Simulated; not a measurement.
# CuCl2 (P4/mmm): band structure with PBEsol

Aim: the band structure of CuCl2 with PBEsol.

All numbers are computed with an electronic-structure code; they aren't measurements. Logs are shortened: lines on timing, memory, paths and dates and some standing lists are left out, and cuts for length are marked.

### 1 The crystal as given

The structure is tetragonal, space group P4/mmm (No. 123). The conventional cell has a = 4.521 Å, b = 4.521 Å, c = 4.318 Å, α = 90.00°, β = 90.00°, γ = 90.00°. Cu (site symmetry 4/mmm) is surrounded by 4 Cl at 2.26 Å. Cl (site symmetry mmm) has 2 Cu at 2.26 Å as nearest neighbours.

Measurements of this composition are mostly on another form, of space group No. 12.

### 2 Band structure, PBEsol

input.yaml reads:

```yaml
crystal:
  lattice:
    - [4.520648, 0.0, 0.0]
    - [0.0, 4.520648, 0.0]
    - [0.0, 0.0, 4.317712]
  atoms:
    - { symbol: Cu, position: [0.0, 0.0, 0.0] }
    - { symbol: Cl, position: [0.0, 0.5, 0.0] }
    - { symbol: Cl, position: [0.5, 0.0, 0.0] }
hamiltonian:
  xc: pbesol
  pseudopotentials: { kind: paw }
kpoints:
  mp_grid: { grid: [6, 6, 6] }
  band_path:
    path:
      - [[0.0, 0.0, 0.0], [0.0, 0.5, 0.0], [0.5, 0.5, 0.0], [0.0, 0.0, 0.0], [0.0, 0.0, 0.5], [0.0, 0.5, 0.5], [0.5, 0.5, 0.5], [0.0, 0.0, 0.5]]
      - [[0.0, 0.5, 0.0], [0.0, 0.5, 0.5]]
      - [[0.5, 0.5, 0.0], [0.5, 0.5, 0.5]]
    npoints: 14
scf:
  occupations: { method: fermi_dirac, width: 0.05 }
  n_extra_bands: 7
output:
  forces: true
  stress: true
  eigenvalues: true
  fatbands: true
```

Potentials or basis: built-in PAW.

Command:

```sh
> dft run input.yaml --threads 2 --pin off --max-ram 5632MiB --backend cpu --events-out ev --progress --plain --runs-dir out
```

The log of the run:

```text
Warning: RAYON_NUM_THREADS=2 ignored (pool sized by the plan → 2); use --threads N
scf.n_extra_bands = 7 over 17 filled bands (N_el = 33.0): the run solves 24 bands
Engine: dft, aarch64-unknown-linux-gnu
Pseudopotentials: kind: paw
Pseudopotential: Cu, paw, valence charge 19, recommended cutoff 420 eV (normal), Cu.paw
Pseudopotential: Cl, paw, valence charge 7, recommended cutoff 420 eV (normal), Cl.paw
Functional definition: PBEsol
  exchange = pbesol_x
  correlation = pbesol_c
Crystal: 3 atoms, lattice volume = 88.238 Å³
Basis set: ecut = 420 eV, 1727 PW (Γ), exchange–correlation on 64×64×60 points (8 copies of the dense FFT grid, shifted against one another)
Bands: 24, of which v1, the nominal top of the filled ones, is band 17 counted from 1 (16 counted from 0)
Symmetry: 16 space group operations
Space group: P4/mmm (ITA 123), of the structure as read, at distance tolerance 4.5e-5 Å
k-points: 40 of 216
Non-local potential: Cu, projectors of the file, l = 0: 3, l = 1: 2, l = 2: 3, l = 3: 1
Non-local potential: Cl, projectors of the file, l = 0: 2, l = 1: 2, l = 2: 2
PAW form: soft (Blöchl's): semilocal exchange-correlation on the pseudo side does not see the compensation charge
PAW frozen core: Cu, regenerated for the run's functional, and the local potential with it (the file was generated under x = pbe(κ = 0.804, μ = 0.2195149727645171), c = pbe(β = 0.06672455060314922))
PAW frozen core: Cl, regenerated for the run's functional, and the local potential with it (the file was generated under x = pbe(κ = 0.804, μ = 0.2195149727645171), c = pbe(β = 0.06672455060314922))
PAW one-centre angular grid: Cu, 590 points (default); XC on 64 Gauss nodes
PAW one-centre angular grid: Cl, 110 points (default); XC on 64 Gauss nodes
Initial density: superposition of atomic densities (neutral atoms: chi_scale 0, normalization atom), corrected by the library's trained network
Initial wavefunctions: pseudopotential atomic-orbital guess
Functional: x = pbesol(κ = 0.804, μ = 0.12345679012345678), c = pbesol(β = 0.046)
SCF iter   1: F=—  HF=-8711.144083 eV  |F-HF|=—  |Δ(HF+E_count)|=         —  Δρ=8.67e-3  dr2=7.92e-2  ethr=1.77e-3  ⟨swp⟩=5.9  Hψ=4791  notcnv=0  defer=11
preconditioner: auto → LDOS  [metal: Δε(μ)=0.002 eV  Ē_g=12.249 eV  σ=0.050 eV  W_gap=0.01  n_scr=18 (ndim 8)  ℏωp=19.8 eV  f_vac=0.318  D(μ)=3.99/eV (n_scr^D=30)  β→1.0]
SCF iter   2: F=—  HF=-8711.136987 eV  |F-HF|=—  |Δ(HF+E_count)|=   7.10e-3  Δρ=1.07e-2  dr2=6.69e-2  ethr=2.40e-4  ⟨swp⟩=2.0  Hψ=1843  notcnv=0  defer=85
SCF iter   3: F=—  HF=-8711.128757 eV  |F-HF|=—  |Δ(HF+E_count)|=   8.23e-3  Δρ=2.48e-3  dr2=5.57e-3  ethr=2.03e-4  ⟨swp⟩=2.0  Hψ=1376  notcnv=0  defer=85
SCF iter   4: F=—  HF=-8711.132905 eV  |F-HF|=—  |Δ(HF+E_count)|=   4.15e-3  Δρ=3.92e-3  dr2=1.06e-2  ethr=1.69e-5  ⟨swp⟩=2.0  Hψ=1499  notcnv=0  defer=85
SCF iter   5: F=—  HF=-8711.132318 eV  |F-HF|=—  |Δ(HF+E_count)|=   5.88e-4  Δρ=1.36e-3  dr2=1.23e-3  ethr=1.69e-5  ⟨swp⟩=2.0  Hψ=942  notcnv=0  defer=85
SCF iter   6: F=—  HF=-8711.132234 eV  |F-HF|=—  |Δ(HF+E_count)|=   8.38e-5  Δρ=7.10e-5  dr2=3.44e-6  ethr=3.73e-6  ⟨swp⟩=2.0  Hψ=1099  notcnv=0  defer=85
SCF iter   7: F=—  HF=-8711.132215 eV  |F-HF|=—  |Δ(HF+E_count)|=   1.89e-5  Δρ=2.14e-5  dr2=3.13e-7  ethr=1.04e-8  ⟨swp⟩=2.1  Hψ=1312  notcnv=0  defer=85
SCF iter   8: F=-8711.132215 eV  HF=-8711.132215 eV  |F-HF|=1.71e-8  |Δ(HF+E_count)|=   5.88e-8  Δρ=5.10e-6  dr2=1.95e-8  ethr=3.03e-10  ⟨swp⟩=8.8  Hψ=4354  notcnv=0
SCF 1 converged in 8 iterations: F = -8711.132215 eV  dr2 = 1.95e-8
NSCF: frozen V_eff on 129 k-points
SCF converged after 8 iterations
Free energy (F): -8711.132215 eV
Harris-Foulkes:  -8711.132215 eV  (|F-HF|=1.71e-8)
Internal energy: -8711.103600 eV  (E = F + TS)
E sigma→0 (E₀):  -8711.117907 eV
Entropy (-TS):   -0.028615 eV (-9.538 meV/atom)
Fermi energy:    1.005735 eV
--- Per-component energies (eV) ---
  E_band       = -702.985721
  E_kinetic    = 617.744256
  E_local      = -7525.816907  (includes V_loc(G=0)·N_el)
  E_nonlocal   = 456.069825
  E_hartree    = 3277.100247
  E_xc         = -296.946896
  E_vxc        = -352.749710  (∫ρ·V_xc dr)
  E_paw        = -2914.586419  (= ΣΔE_a)
  E_vpaw       = -452.446879  (= ΣTr[D̂ρ^β])
  E_aug_tail   = 0.000425  (compensation charges beyond the density's cutoff)
  E_ewald      = -2325.031195
  E_core_change = 0.363066  (= ΣΔE_core)
  E_smearing   = -0.028615  (= −TS)
  E_closure    = 0.000000  (closes the sum)
  Σ components = -8711.132215   (vs F -8711.132215, Δ=0.00e0)
--- Forces (eV/Å), atoms counted from 1 ---
  atom   1  Cu    -0.00000000    -0.00000000     0.00000000
  atom   2  Cl     0.00000000     0.00000000     0.00000000
  atom   3  Cl     0.00000000     0.00000000     0.00000000
  max |Σ_I F_I| component: 7.89e-31 eV/Å
--- Stress (GPa, compression-positive) ---
       -2.470384       0.000000       0.000000
        0.000000      -2.470384       0.000000
        0.000000       0.000000       0.057014
  P = ⅓ Tr σ = -1.6279 GPa (-16.279 kbar)
--- Band table (eV; the first three rows and the last of 40) ---
  k-point 0: bands = ["-110.3842", "-68.1092", "-68.1092", "-67.5512", "-13.6466", "-12.4995", "-2.9028", "-2.9028", "-1.1073", "-1.0186", "-0.8115", "-0.6588", "-0.6588", "-0.5284", "0.1602", "0.2835", "0.2835", "3.6203", "7.2993", "10.2949", "11.1494", "11.3638", "12.5388", "12.5673"]
  k-point 1: bands = ["-110.3842", "-68.1092", "-68.1092", "-67.5512", "-13.6366", "-12.4935", "-2.8887", "-2.8887", "-1.2237", "-1.1065", "-0.8108", "-0.6659", "-0.6659", "-0.4787", "0.0764", "0.2908", "0.2908", "3.8010", "7.5728", "9.9574", "11.1996", "11.4743", "11.5837", "11.5837"]
  k-point 2: bands = ["-110.3842", "-68.1092", "-68.1092", "-67.5512", "-13.6163", "-12.4813", "-2.8600", "-2.8600", "-1.5577", "-1.1050", "-0.8091", "-0.6806", "-0.6806", "-0.4238", "-0.0849", "0.3055", "0.3055", "4.1794", "7.8889", "9.5988", "10.6986", "10.6986", "11.3057", "11.7935"]
  k-point 39: bands = ["-110.3842", "-68.1093", "-68.1093", "-67.5512", "-12.8766", "-12.8766", "-5.0331", "-3.3727", "-2.8643", "-1.6908", "-1.6908", "-0.1638", "0.0956", "0.5027", "0.5027", "1.2031", "2.8269", "5.1779", "8.6446", "9.5961", "9.5961", "10.9127", "12.5793", "12.5793"]
```

It took 7.5 s on 2 threads of Arm Neoverse V1, shared host; peak memory 0.39 GiB.

What came out:

* Free energy: -8711.1322 eV
* Pressure: -1.6 GPa
* Band gap on the k mesh: none (metal or under the smearing width)

Stress tensor (GPa, compression positive):
```
-2.47  0.00  0.00
 0.00 -2.47  0.00
 0.00  0.00  0.06
```

Levels at the corners of the path, in eV from the Fermi level:
```
point  band 13  band 14  band 15  band 16  band 17  band 18  band 19  band 20  band 21  band 22
    Γ    -1.66    -1.53    -0.85    -0.72    -0.72     2.61     6.29     9.29    10.14    10.36
    X    -1.56    -1.47    -0.82    -0.52    -0.32     5.91     7.66     8.22     9.07     9.63
    M    -0.94    -0.30    -0.30     0.18     1.81     6.62     7.73     7.82     7.82     9.53
    Γ    -1.66    -1.53    -0.85    -0.72    -0.72     2.61     6.29     9.29    10.14    10.36
    Z    -1.69    -1.41    -1.17    -0.69    -0.69     3.39     6.78     8.77     9.38     9.38
    R    -1.64    -1.49    -0.64    -0.53    -0.49     5.57     7.18     8.58     9.90    10.59
    A    -0.91    -0.50    -0.50     0.20     1.82     4.17     7.64     8.59     8.59     9.91
    Z    -1.69    -1.41    -1.17    -0.69    -0.69     3.39     6.78     8.77     9.38     9.38
    X    -1.56    -1.47    -0.82    -0.52    -0.32     5.91     7.66     8.22     9.07     9.63
    R    -1.64    -1.49    -0.64    -0.53    -0.49     5.57     7.18     8.58     9.90    10.59
    M    -0.94    -0.30    -0.30     0.18     1.81     6.62     7.73     7.82     7.82     9.53
    A    -0.91    -0.50    -0.50     0.20     1.82     4.17     7.64     8.59     8.59     9.91
```

Caveat: this functional lacks dispersion, which binds the layers, so the pressure and a relaxed spacing across them are unreliable; an odd number of electrons without spin polarisation forces a metal; a magnetic or distorted state may lie lower; the run has no spin polarisation; semilocal functionals often make such compounds metallic where correlation or magnetic order opens a gap, which also shifts bond lengths; the PAW data sets come from PBE, with cores solved anew for the run's functional, which leaves a small shift of forces and pressure. With open d or f shells a metallic result of PBEsol can be an artefact of self-interaction; +U or a hybrid may open a gap.
